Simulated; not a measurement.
# ZrAl3N4: from a guess to a relaxed structure

The task: take a trial cell of ZrAl3N4 to zero force and stress.

Program: an electronic-structure code. Level of theory: DFT PBE, scalar-relativistic, plane waves, PAW. These are calculated values, not measurements.

**1. The starting structure**

It takes space group P-6m2 (No. 187, hexagonal). Conventional cell: a = 3.276 Å, b = 3.276 Å, c = 11.287 Å, α = 90.00°, β = 90.00°, γ = 120.00°. Zr (site symmetry -6m2) has 6 N at 2.36 Å as nearest neighbours. Al (site symmetry 3m) has 6 N at 2.36 Å as nearest neighbours. Al (site symmetry -6m2) has 6 N at 2.36 Å as nearest neighbours. N (site symmetry 3m) has 6 Al at 2.36 Å as nearest neighbours. Around N (site symmetry 3m) lie 3 Zr at 2.36 Å and 3 Al at 2.36 Å.

As a file:

```
CELL_PARAMETERS angstrom
3.27615 0.00000 0.00000
-1.63808 2.83723 0.00000
0.00000 0.00000 11.28664
ATOMIC_POSITIONS crystal
Zr 0.66667 0.33333 0.00000
Al 0.33333 0.66667 0.75000
Al 0.33333 0.66667 0.25000
Al 0.66667 0.33333 0.50000
N 0.00000 0.00000 0.62500
N 0.00000 0.00000 0.12500
N 0.00000 0.00000 0.87500
N 0.00000 0.00000 0.37500
```

The start is an ordering of an alloy on its end members' structure types: elements ordered on the sites of the ZrN type, Zr/Al on Zr (P-6m2, No. 187).

**2. The guess as it stands, on a coarse mesh**

Contents of input.yaml:

```yaml
crystal:
  lattice:
    - [3.27615458, 0.0, 0.0]
    - [-1.63807729, 2.83723309, 0.0]
    - [0.0, 0.0, 11.28664052]
  atoms:
    - { symbol: Zr, position: [0.66666667, 0.33333333, 0.0] }
    - { symbol: Al, position: [0.33333333, 0.66666667, 0.75] }
    - { symbol: Al, position: [0.33333333, 0.66666667, 0.25] }
    - { symbol: Al, position: [0.66666667, 0.33333333, 0.5] }
    - { symbol: "N", position: [0.0, 0.0, 0.625] }
    - { symbol: "N", position: [0.0, 0.0, 0.125] }
    - { symbol: "N", position: [0.0, 0.0, 0.875] }
    - { symbol: "N", position: [0.0, 0.0, 0.375] }
basis:
  ecutwfc: 420
kpoints:
  mp_grid: { grid: [6, 6, 2] }
hamiltonian:
  xc: pbe
scf:
  occupations: { method: gaussian, width: 0.1 }
  lower_state_search: "off"
output:
  forces: true
  stress: true
  eigenvalues: true
```

Started as:

```bash
$ dft run input.yaml --threads 1 --pin off --max-ram 2560MiB --backend cpu --events-out ev --progress --plain --runs-dir out
```

Output, shortened:

```text
[...]
SCF converged after 9 iterations
Free energy (F): -7335.093526 eV
[...]
E sigma→0 (E₀):  -7335.085798 eV
Entropy (-TS):   -0.015457 eV (-1.932 meV/atom)
Fermi energy:    9.226634 eV
[...]
--- Forces (eV/Å), atoms counted from 1 ---
  atom   1  Zr     0.00000000    -0.00000000    -0.00000000
  atom   2  Al     0.00000000     0.00000000    -0.59317397
  atom   3  Al    -0.00000000     0.00000000     0.59317397
  atom   4  Al     0.00000000    -0.00000000    -0.00000000
  atom   5  N     -0.00000000     0.00000000     0.20578915
  atom   6  N      0.00000000    -0.00000000     0.60122840
  atom   7  N      0.00000000    -0.00000000    -0.60122840
  atom   8  N      0.00000000     0.00000000    -0.20578915
[...]
--- Stress (GPa, compression-positive) ---
      -34.246119       0.000000       0.000000
        0.000000     -34.246119       0.000000
        0.000000       0.000000     -28.241345
  P = ⅓ Tr σ = -32.2445 GPa (-322.445 kbar)
--- Band table (eV; the first three rows and the last of 14) ---
[...]
```

Wall time 2.2 s (1 thread of Intel Xeon 6975P-C (Granite Rapids), shared host); peak memory 0.36 GiB.

From the probe: pressure -32.2 GPa, largest force 0.60 eV/Å, gap on this mesh none (metal). A cheap, loose relaxation comes first.

**3. A loose first relaxation**

input.yaml: that of step 2 with these lines changed.

```diff
@@ -27 +27,6 @@
   eigenvalues: true
+relax:
+  adjacent_minimum: "off"
+  f_tol: 0.04
+  max_steps: 70
+  cell: { stress_tol: 0.4 }
```

Started as:

```bash
$ dft run input.yaml --threads 1 --pin off --max-ram 2560MiB --backend cpu --events-out ev --progress --plain --runs-dir out
```

Output:

```text
Warning: RAYON_NUM_THREADS=1 ignored (pool sized by the plan → 1); use --threads N
Engine: dft, x86_64-unknown-linux-gnu
Pseudopotentials: kind: paw
Pseudopotential: Zr, paw, valence charge 12, recommended cutoff 420 eV (normal), Zr.paw
Pseudopotential: Al, paw, valence charge 3, recommended cutoff 420 eV (normal), Al.paw
Pseudopotential: N, paw, valence charge 5, recommended cutoff 420 eV (normal), N.paw
Functional definition: PBE
  parameter kappa = 0.804
  parameter beta = 0.06672455060314922
  exchange = pbe_x(kappa = kappa, mu = beta*pi^2/3)
  correlation = pbe_c(beta = beta)
Crystal: 8 atoms, lattice volume = 104.912 Å³
Basis set: ecut = 420 eV, 2089 PW (Γ), exchange–correlation on 48×48×160 points (8 copies of the dense FFT grid, shifted against one another)
Bands: 29, of which v1, the nominal top of the filled ones, is band 21 counted from 1 (20 counted from 0)
Symmetry: 12 space group operations
Space group: P-6m2 (ITA 187), of the structure as read, at distance tolerance 4.7e-5 Å
k-points: 14 of 72 (time reversal used)
Non-local potential: Zr, projectors of the file, l = 0: 3, l = 1: 2, l = 2: 2, l = 3: 2
Non-local potential: Al, projectors of the file, l = 0: 2, l = 1: 2, l = 2: 1
Non-local potential: N, projectors of the file, l = 0: 2, l = 1: 2, l = 2: 1
PAW form: soft (Blöchl's): semilocal exchange-correlation on the pseudo side does not see the compensation charge
PAW one-centre angular grid: Zr, 590 points (default); XC on 64 Gauss nodes
PAW one-centre angular grid: Al, 110 points (default); XC on 64 Gauss nodes
PAW one-centre angular grid: N, 110 points (default); XC on 64 Gauss nodes
Initial density: superposition of atomic densities (neutral atoms: chi_scale 0, normalization atom), corrected by the library's trained network
Initial wavefunctions: pseudopotential atomic-orbital guess
Functional: x = pbe(κ = 0.804, μ = 0.2195149727645171), c = pbe(β = 0.06672455060314922)
SCF iter   1: F=—  HF=-7335.102908 eV  |F-HF|=—  |Δ(HF+E_count)|=         —  Δρ=4.83e-3  dr2=1.07e-1  ethr=1.77e-3  ⟨swp⟩=5.6  Hψ=1852  notcnv=0
preconditioner: auto → Kerker (q_TF=auto, 2.333 Å⁻¹)  [metal: Δε(μ)=0.105 eV  Ē_g=9.063 eV  σ=0.100 eV  W_gap=0.47  n_scr=26 (ndim 8)  ℏωp=20.8 eV  f_vac=0.000  D(μ)=3.32/eV (n_scr^D=26)]
SCF iter   2: F=—  HF=-7335.097414 eV  |F-HF|=—  |Δ(HF+E_count)|=   5.49e-3  Δρ=2.73e-3  dr2=4.24e-2  ethr=2.61e-4  ⟨swp⟩=1.0  Hψ=518  notcnv=0
SCF iter   3: F=—  HF=-7335.094953 eV  |F-HF|=—  |Δ(HF+E_count)|=   2.46e-3  Δρ=1.83e-3  dr2=9.30e-3  ethr=1.03e-4  ⟨swp⟩=1.1  Hψ=386  notcnv=0
SCF iter   4: F=—  HF=-7335.093802 eV  |F-HF|=—  |Δ(HF+E_count)|=   1.15e-3  Δρ=4.96e-4  dr2=1.97e-3  ethr=2.27e-5  ⟨swp⟩=2.0  Hψ=468  notcnv=0
SCF iter   5: F=—  HF=-7335.093516 eV  |F-HF|=—  |Δ(HF+E_count)|=   2.85e-4  Δρ=3.02e-4  dr2=2.53e-4  ethr=4.80e-6  ⟨swp⟩=1.3  Hψ=377  notcnv=0
SCF iter   6: F=—  HF=-7335.093476 eV  |F-HF|=—  |Δ(HF+E_count)|=   3.99e-5  Δρ=2.34e-4  dr2=1.15e-4  ethr=6.16e-7  ⟨swp⟩=2.0  Hψ=557  notcnv=0
SCF iter   7: F=—  HF=-7335.093458 eV  |F-HF|=—  |Δ(HF+E_count)|=   1.82e-5  Δρ=5.65e-5  dr2=3.20e-6  ethr=2.80e-7  ⟨swp⟩=2.1  Hψ=517  notcnv=0
SCF iter   8: F=—  HF=-7335.093526 eV  |F-HF|=—  |Δ(HF+E_count)|=   6.83e-5  Δρ=9.34e-6  dr2=8.37e-8  ethr=2.44e-10  ⟨swp⟩=7.9  Hψ=1911  notcnv=0
SCF iter   9: F=-7335.093526 eV  HF=-7335.093526 eV  |F-HF|=3.77e-10  |Δ(HF+E_count)|=   7.75e-9  Δρ=1.81e-6  dr2=3.69e-9  ethr=2.04e-10  ⟨swp⟩=2.0  Hψ=1220  notcnv=0
SCF 1 converged in 9 iterations: F = -7335.093526 eV  dr2 = 3.69e-9
relax step   1: F+E_penalty+E_count = -7335.09352642 eV  Δ(F+E_penalty+E_count) = +0.000e0 eV  max|allowed force component| = 6.012e-1 eV/Å  Δτ_max = 0.0000 Å  P = -32.245 GPa  Ω = 104.912 Å³  (9 SCF iters, dr2 threshold 1.00e-7 eV, accepted)
Crystal: 8 atoms, lattice volume = 91.773 Å³
Basis set: ecut = 420 eV, 1753 PW (Γ), exchange–correlation on 48×48×160 points (8 copies of the dense FFT grid, shifted against one another)
Initial density: handed on by an earlier stage of this run
Initial wavefunctions: those handed on with the density
SCF iter   1: F=—  HF=-7337.874593 eV  |F-HF|=—  |Δ(HF+E_count)|=         —  Δρ=1.96e-2  dr2=2.22e0  ethr=3.10e-3  ⟨swp⟩=7.5  Hψ=1775  notcnv=0
preconditioner: auto → none  [insulator: Δε(μ)=0.163 eV  Ē_g=10.021 eV  σ=0.100 eV  W_gap=0.71  n_scr=14 (ndim 8)  ℏωp=22.3 eV  f_vac=0.000  D(μ)=2.73/eV (n_scr^D=8)  ε∞_Penn≈5.9]
SCF iter   2: F=—  HF=-7337.532469 eV  |F-HF|=—  |Δ(HF+E_count)|=   3.42e-1  Δρ=6.10e-3  dr2=4.13e-2  ethr=3.10e-3  ⟨swp⟩=2.5  Hψ=717  notcnv=0  defer=32
SCF iter   3: F=—  HF=-7337.521751 eV  |F-HF|=—  |Δ(HF+E_count)|=   1.07e-2  Δρ=2.41e-3  dr2=9.14e-3  ethr=1.01e-4  ⟨swp⟩=2.1  Hψ=607  notcnv=0  defer=34
SCF iter   4: F=—  HF=-7337.520183 eV  |F-HF|=—  |Δ(HF+E_count)|=   1.57e-3  Δρ=5.28e-4  dr2=2.48e-4  ethr=2.23e-5  ⟨swp⟩=2.0  Hψ=422  notcnv=0  defer=34
SCF iter   5: F=—  HF=-7337.520172 eV  |F-HF|=—  |Δ(HF+E_count)|=   1.10e-5  Δρ=1.14e-4  dr2=1.22e-5  ethr=6.04e-7  ⟨swp⟩=2.7  Hψ=665  notcnv=0  defer=34
SCF iter   6: F=—  HF=-7337.520172 eV  |F-HF|=—  |Δ(HF+E_count)|=   4.98e-7  Δρ=3.19e-5  dr2=2.28e-6  ethr=1.95e-9  ⟨swp⟩=10.9  Hψ=2004  notcnv=0
SCF iter   7: F=-7337.520172 eV  HF=-7337.520172 eV  |F-HF|=5.92e-9  |Δ(HF+E_count)|=   3.82e-7  Δρ=9.22e-6  dr2=4.52e-8  ethr=1.95e-9  ⟨swp⟩=5.1  Hψ=1513  notcnv=0
SCF 2 converged in 7 iterations: F = -7337.520172 eV  dr2 = 4.52e-8
relax step   2: F+E_penalty+E_count = -7337.52017210 eV  Δ(F+E_penalty+E_count) = -2.427e0 eV  max|allowed force component| = 1.152e0 eV/Å  Δτ_max = 0.0332 Å  P = -21.907 GPa  Ω = 91.773 Å³  energy of the carried Pulay correction = +3.192e-2 eV  (7 SCF iters, dr2 threshold 8.00e-7 eV, accepted)
Crystal: 8 atoms, lattice volume = 78.988 Å³
Basis set: ecut = 420 eV, 1511 PW (Γ), exchange–correlation on 48×48×160 points (8 copies of the dense FFT grid, shifted against one another)
SCF iter   1: F=—  HF=-7339.157791 eV  |F-HF|=—  |Δ(HF+E_count)|=         —  Δρ=2.38e-2  dr2=2.44e0  ethr=3.10e-3  ⟨swp⟩=8.1  Hψ=1866  notcnv=0  defer=1
preconditioner: auto → none  [insulator: Δε(μ)=0.222 eV  Ē_g=11.136 eV  σ=0.100 eV  W_gap=0.71  n_scr=14 (ndim 8)  ℏωp=24.0 eV  f_vac=0.000  D(μ)=1.84/eV (n_scr^D=6)  ε∞_Penn≈5.6]
SCF iter   2: F=—  HF=-7338.755475 eV  |F-HF|=—  |Δ(HF+E_count)|=   4.02e-1  Δρ=9.21e-3  dr2=9.68e-2  ethr=3.10e-3  ⟨swp⟩=2.4  Hψ=736  notcnv=0  defer=28
SCF iter   3: F=—  HF=-7338.731804 eV  |F-HF|=—  |Δ(HF+E_count)|=   2.37e-2  Δρ=3.58e-3  dr2=1.73e-2  ethr=2.36e-4  ⟨swp⟩=2.4  Hψ=592  notcnv=0  defer=29
SCF iter   4: F=—  HF=-7338.728311 eV  |F-HF|=—  |Δ(HF+E_count)|=   3.49e-3  Δρ=7.30e-4  dr2=1.82e-4  ethr=4.23e-5  ⟨swp⟩=1.9  Hψ=447  notcnv=0  defer=28
SCF iter   5: F=—  HF=-7338.728334 eV  |F-HF|=—  |Δ(HF+E_count)|=   2.25e-5  Δρ=1.36e-4  dr2=9.46e-6  ethr=4.45e-7  ⟨swp⟩=2.1  Hψ=684  notcnv=0  defer=30
SCF iter   6: F=—  HF=-7338.728334 eV  |F-HF|=—  |Δ(HF+E_count)|=   7.41e-7  Δρ=2.73e-5  dr2=8.04e-7  ethr=1.95e-9  ⟨swp⟩=10.4  Hψ=1985  notcnv=0
SCF iter   7: F=-7338.728334 eV  HF=-7338.728334 eV  |F-HF|=4.82e-8  |Δ(HF+E_count)|=   8.93e-8  Δρ=8.06e-6  dr2=7.33e-8  ethr=1.95e-9  ⟨swp⟩=4.9  Hψ=1395  notcnv=0
SCF 3 converged in 7 iterations: F = -7338.728334 eV  dr2 = 7.33e-8
relax step   3: F+E_penalty+E_count = -7338.72833433 eV  Δ(F+E_penalty+E_count) = -1.208e0 eV  max|allowed force component| = 4.917e-1 eV/Å  Δτ_max = 0.1149 Å  P = +0.290 GPa  Ω = 78.988 Å³  energy of the carried Pulay correction = +6.739e-2 eV  (7 SCF iters, dr2 threshold 8.00e-7 eV, accepted)
[... 12 lines left out ...]
relax step   4: F+E_penalty+E_count = -7338.66523048 eV  Δ(F+E_penalty+E_count) = +6.310e-2 eV  max|allowed force component| = 2.635e-1 eV/Å  Δτ_max = 0.0488 Å  P = +0.858 GPa  Ω = 78.242 Å³  energy of the carried Pulay correction = +6.961e-2 eV  (6 SCF iters, dr2 threshold 8.00e-7 eV, rejected (line search))
[... 11 lines left out ...]
relax step   5: F+E_penalty+E_count = -7338.77268196 eV  Δ(F+E_penalty+E_count) = -4.435e-2 eV  max|allowed force component| = 1.154e-1 eV/Å  Δτ_max = 0.0325 Å  P = +0.001 GPa  Ω = 78.794 Å³  energy of the carried Pulay correction = +6.796e-2 eV  (7 SCF iters, accepted)
[... 12 lines left out ...]
relax step   6: F+E_penalty+E_count = -7338.77294587 eV  Δ(F+E_penalty+E_count) = -2.639e-4 eV  max|allowed force component| = 1.009e-1 eV/Å  Δτ_max = 0.0117 Å  P = +0.061 GPa  Ω = 78.808 Å³  energy of the carried Pulay correction = +6.792e-2 eV  (6 SCF iters, dr2 threshold 8.00e-7 eV, accepted)
[... 12 lines left out ...]
relax step   7: F+E_penalty+E_count = -7338.77342799 eV  Δ(F+E_penalty+E_count) = -4.821e-4 eV  max|allowed force component| = 2.503e-3 eV/Å  Δτ_max = 0.0054 Å  P = +0.002 GPa  Ω = 78.816 Å³  energy of the carried Pulay correction = +6.790e-2 eV  (6 SCF iters, dr2 threshold 6.36e-7 eV, accepted)
[... 12 lines left out ...]
relax step   8: F+E_penalty+E_count = -7338.75522730 eV  Δ(F+E_penalty+E_count) = +1.820e-2 eV  max|allowed force component| = 2.111e-3 eV/Å  Δτ_max = 0.0000 Å  P = -0.481 GPa  Ω = 78.816 Å³  stress off target by 4.91e-1 GPa  SCF on the basis re-selected at this cell (its energy is not comparable with the rows above)  (6 SCF iters)
[... 13 lines left out ...]
relax step   9: F+E_penalty+E_count = -7338.75591047 eV  Δ(F+E_penalty+E_count) = -6.832e-4 eV  max|allowed force component| = 1.445e-3 eV/Å  Δτ_max = 0.0005 Å  P = -0.068 GPa  Ω = 78.667 Å³  energy of the carried Pulay correction = +4.260e-4 eV  (6 SCF iters, dr2 threshold 6.04e-7 eV, accepted)
iter 1 solved again at ethr=4.07e-7 eV; its pass at ethr=3.10e-3 eV (dr2=1.67e-4 eV) is discarded
SCF iter   1: F=—  HF=-7338.755749 eV  |F-HF|=—  |Δ(HF+E_count)|=         —  Δρ=4.57e-6  dr2=3.99e-9  ethr=4.07e-7  ⟨swp⟩=2.1  Hψ=2801  notcnv=0
eigensolver tolerance schedule: the retry pair's looser diagonalisation over-reported the residual by 41738.26 of it (diagonalisation noise at an unbounded share of the residual, at the tolerance the schedule requests for it); recorded, not acted on — ethr = c·dr2/N_el stays at c = 1.0e-1
preconditioner: auto → none  [insulator: Δε(μ)=0.151 eV  Ē_g=11.222 eV  σ=0.100 eV  W_gap=0.66  n_scr=8 (ndim 8)  ℏωp=24.1 eV  f_vac=0.000  D(μ)=1.97/eV (n_scr^D=6)  ε∞_Penn≈5.6]
SCF iter   2: F=—  HF=-7338.755794 eV  |F-HF|=—  |Δ(HF+E_count)|=   4.51e-5  Δρ=2.18e-6  dr2=1.49e-9  ethr=9.74e-12  ⟨swp⟩=3.1  Hψ=945  notcnv=0
iter 3 did not close the SCF: its close was put off for the readings that it lacked (scf_convergence_deferred on its scf_iter line)
SCF iter   3: F=-7338.755794 eV  HF=-7338.755794 eV  |F-HF|=8.39e-10  |Δ(HF+E_count)|=   1.22e-9  Δρ=1.28e-6  dr2=2.33e-10  ethr=3.63e-12  ⟨swp⟩=2.6  Hψ=625  notcnv=0
iter 4 did not close the SCF: its close was put off for the readings that it lacked (scf_convergence_deferred on its scf_iter line)
SCF iter   4: F=-7338.755794 eV  HF=-7338.755794 eV  |F-HF|=1.36e-11  |Δ(HF+E_count)|=  8.69e-10  Δρ=2.65e-7  dr2=2.79e-11  ethr=1.00e-12  ⟨swp⟩=2.7  Hψ=631  notcnv=0
iter 5 did not close the SCF: its close was put off for the readings that it lacked (scf_convergence_deferred on its scf_iter line)
SCF iter   5: F=-7338.755794 eV  HF=-7338.755794 eV  |F-HF|=1.82e-12  |Δ(HF+E_count)|=  3.00e-11  Δρ=3.10e-8  dr2=1.94e-12  ethr=1.00e-12  ⟨swp⟩=1.0  Hψ=406  notcnv=0
iter 6 did not close the SCF: its close was put off for the readings that it lacked (scf_convergence_deferred on its scf_iter line)
SCF iter   6: F=-7338.755794 eV  HF=-7338.755794 eV  |F-HF|=1.82e-12  |Δ(HF+E_count)|=  1.82e-12  Δρ=1.53e-8  dr2=1.92e-13  ethr=1.00e-12  ⟨swp⟩=1.0  Hψ=406  notcnv=0
SCF iter   7: F=-7338.755794 eV  HF=-7338.755794 eV  |F-HF|=9.09e-13  |Δ(HF+E_count)|=  3.64e-12  Δρ=6.62e-9  dr2=2.54e-14  ethr=1.00e-12  ⟨swp⟩=1.0  Hψ=868  notcnv=0
SCF 10 converged in 7 iterations: F = -7338.755794 eV  dr2 = 2.54e-14
relax step  10: F+E_penalty+E_count = -7338.75579450 eV  Δ(F+E_penalty+E_count) = +1.160e-4 eV  max|allowed force component| = 1.433e-3 eV/Å  Δτ_max = 0.0000 Å  P = -0.074 GPa  Ω = 78.667 Å³  stress off target by 8.60e-2 GPa  SCF on the basis re-selected at this cell (its energy is not comparable with the rows above)  (7 SCF iters)
basis re-selected at this cell: Δ(F+E_penalty+E_count) = +1.160e-4 eV, ΔP = -0.006 GPa vs the last step (what re-selecting the basis moved, of the pressure what is left beyond the Pulay correction that the steps carried, after the strain that the cell walked since its last selection, with what the two solves' SCF thresholds leave and, on support functions, any second-order correction that the steps lacked; it is no measure of the basis error at this ecutwfc). This SCF's stress stands 8.60e-2 GPa from its target on what of the cell is left free (relax.cell.stress_tol is 4.00e-1 GPa) and its largest allowed force component is 1.43e-3 eV/Å (relax.f_tol is 4.00e-2 eV/Å): within both
SCF converged after 7 iterations
Free energy (F): -7338.755794 eV
Harris-Foulkes:  -7338.755794 eV  (|F-HF|=9.09e-13)
Internal energy: -7338.745946 eV  (E = F + TS)
E sigma→0 (E₀):  -7338.750870 eV
Entropy (-TS):   -0.009848 eV (-1.231 meV/atom)
Fermi energy:    13.254047 eV
--- Per-component energies (eV) ---
  E_band       = 52.251091
  E_kinetic    = 947.286542
  E_local      = -2004.084306  (includes V_loc(G=0)·N_el)
  E_nonlocal   = 285.984556
  E_hartree    = 792.489245
  E_xc         = -530.618249
  E_vxc        = -596.356358  (∫ρ·V_xc dr)
  E_paw        = -4863.191645  (= ΣΔE_a)
  E_vpaw       = -165.558230  (= ΣTr[D̂ρ^β])
  E_aug_tail   = 0.000402  (compensation charges beyond the density's cutoff)
  E_ewald      = -1966.612490
  E_smearing   = -0.009848  (= −TS)
  E_closure    = 0.000000  (closes the sum)
  Σ components = -7338.755794   (vs F -7338.755794, Δ=0.00e0)
--- Forces (eV/Å), atoms counted from 1 ---
  atom   1  Zr    -0.00000000     0.00000000    -0.00000000
  atom   2  Al     0.00000000    -0.00000000     0.00002210
  atom   3  Al     0.00000000    -0.00000000    -0.00002210
  atom   4  Al    -0.00000000     0.00000000    -0.00000000
  atom   5  N      0.00000000    -0.00000000    -0.00019035
  atom   6  N      0.00000000     0.00000000     0.00143261
  atom   7  N      0.00000000     0.00000000    -0.00143261
  atom   8  N      0.00000000    -0.00000000     0.00019035
  max |Σ_I F_I| component: 3.96e-16 eV/Å
--- Stress (GPa, compression-positive) ---
       -0.068096       0.000000       0.000000
        0.000000      -0.068096      -0.000000
        0.000000      -0.000000      -0.086034
  P = ⅓ Tr σ = -0.0741 GPa (-0.741 kbar)
--- Band table (eV; the first three rows and the last of 14) ---
  k-point 0: bands = ["-35.4469", "-13.9363", "-12.7326", "-12.7326", "-4.5506", "-3.4815", "-2.9505", "-1.4432", "4.3326", "7.4336", "7.8021", "10.2863", "10.2863", "10.8674", "10.8674", "11.2859", "11.2859", "12.0023", "12.0023", "12.0405", "13.4620", "15.3021", "16.1115", "16.1115", "16.6653", "17.1278", "17.7240", "17.7240", "19.7299"]
  k-point 1: bands = ["-35.4469", "-13.9363", "-12.7326", "-12.7326", "-4.4304", "-3.9131", "-2.1791", "-1.9565", "4.9408", "5.8296", "10.1196", "10.1833", "10.3098", "10.3098", "10.7641", "10.7641", "11.4415", "11.4415", "11.9212", "11.9212", "14.2153", "15.3029", "16.1243", "16.1243", "16.1273", "17.7202", "17.7202", "18.2367", "18.3608"]
  k-point 2: bands = ["-35.3805", "-13.8154", "-13.2201", "-12.8311", "-4.1142", "-3.1425", "-2.5027", "-1.2923", "4.8159", "7.2879", "8.0511", "8.9157", "9.4529", "9.5743", "10.3184", "10.3506", "10.4375", "11.0020", "11.6225", "12.1175", "13.3633", "15.3662", "16.4963", "16.6734", "16.8509", "17.9870", "18.2914", "18.4222", "19.9389"]
  k-point 13: bands = ["-35.1405", "-14.0753", "-13.8845", "-13.3659", "-2.0573", "-1.3695", "-1.0578", "-0.0778", "5.5119", "5.8755", "6.4393", "6.5739", "6.6212", "7.0370", "8.1755", "8.2020", "8.2122", "8.6201", "10.4133", "12.0057", "14.0830", "15.1313", "16.1230", "17.2683", "17.7177", "17.8795", "18.8856", "19.4452", "19.9937"]
--- Relaxed structure (8 steps of the walk, 7 accepted, 2 SCFs on fresh bases) ---
  F+E_penalty+E_count = -7338.75579450 eV   max|allowed force component| = 1.433e-3 eV/Å   (the final SCF, on the basis selected at the relaxed cell)
  cell:  # Å, volume = 78.6671 Å³
    - [2.947019673548517, -1.4256116629985779e-33, 1.053467758282038e-17]
    - [-1.4735098367742585, 2.552193902745539, -5.267338791410191e-18]
    - [3.629289034779201e-17, -5.684308192392507e-33, 10.459155430748943]
  atoms:
    - { symbol: Zr, position: [0.6666666666666666, 0.3333333333333333, 7.744890962172991e-20] }
    - { symbol: Al, position: [0.3333333333333333, 0.6666666666666666, 0.7428796395857159] }
    - { symbol: Al, position: [0.3333333333333333, 0.6666666666666666, 0.25712036041428415] }
    - { symbol: Al, position: [0.6666666666666666, 0.3333333333333333, 0.5] }
    - { symbol: N, position: [2.513557869977133e-19, -2.2047042888166193e-33, 0.6210569743619104] }
    - { symbol: N, position: [-1.0001814215685808e-18, -1.0040667383321332e-34, 0.1406898754354986] }
    - { symbol: N, position: [1.0001814215685885e-18, 1.2586188691769076e-34, 0.8593101245645014] }
    - { symbol: N, position: [-2.5135578699771637e-19, -2.295211713116982e-33, 0.3789430256380897] }
```

It took 19 s on 1 thread of Intel Xeon 6975P-C (Granite Rapids), shared host; peak memory 0.39 GiB.

Step by step:

| step | energy from step 1 (eV/cell) | largest force component (eV/Å) | pressure (GPa) | volume (Å³) |
| --- | --- | --- | --- | --- |
| 1 | 0.0000 | 0.6012 | -32.24 | 104.91 |
| 2 | -2.4266 | 1.1517 | -21.91 | 91.77 |
| 3 | -3.6348 | 0.4917 | 0.29 | 78.99 |
| 4 | -3.5717 | 0.2635 | 0.86 | 78.24 |
| 5 | -3.6792 | 0.1154 | 0.00 | 78.79 |
| 6 | -3.6794 | 0.1009 | 0.06 | 78.81 |
| 7 | -3.6799 | 0.0025 | 0.00 | 78.82 |
| 8 | -3.6617 | 0.0021 | -0.48 | 78.82 |
| 9 | -3.6624 | 0.0014 | -0.07 | 78.67 |
| 10 | -3.6623 | 0.0014 | -0.07 | 78.67 |

Step 1 is the start. Steps 8, 10 each repeat the geometry before them on a plane-wave basis chosen anew, so the energy can jump there without any move. Step 4 was tried and not accepted.

|  | before | after | change |
| --- | --- | --- | --- |
| a (Å) | 3.276 | 2.947 | -10.0 % |
| b (Å) | 3.276 | 2.947 | -10.0 % |
| c (Å) | 11.287 | 10.459 | -7.3 % |
| volume (Å³/atom) | 13.11 | 9.83 | -25.0 % |
| shortest distance (Å) | 2.360 | 2.092 | -11.3 % |
| space group (0.01 Å) | P-6m2 | P-6m2 | same |

Forces and stress were held to the start's 12 operations: a distortion of lower symmetry was not tested.

(Continued in part 2 of 3.)
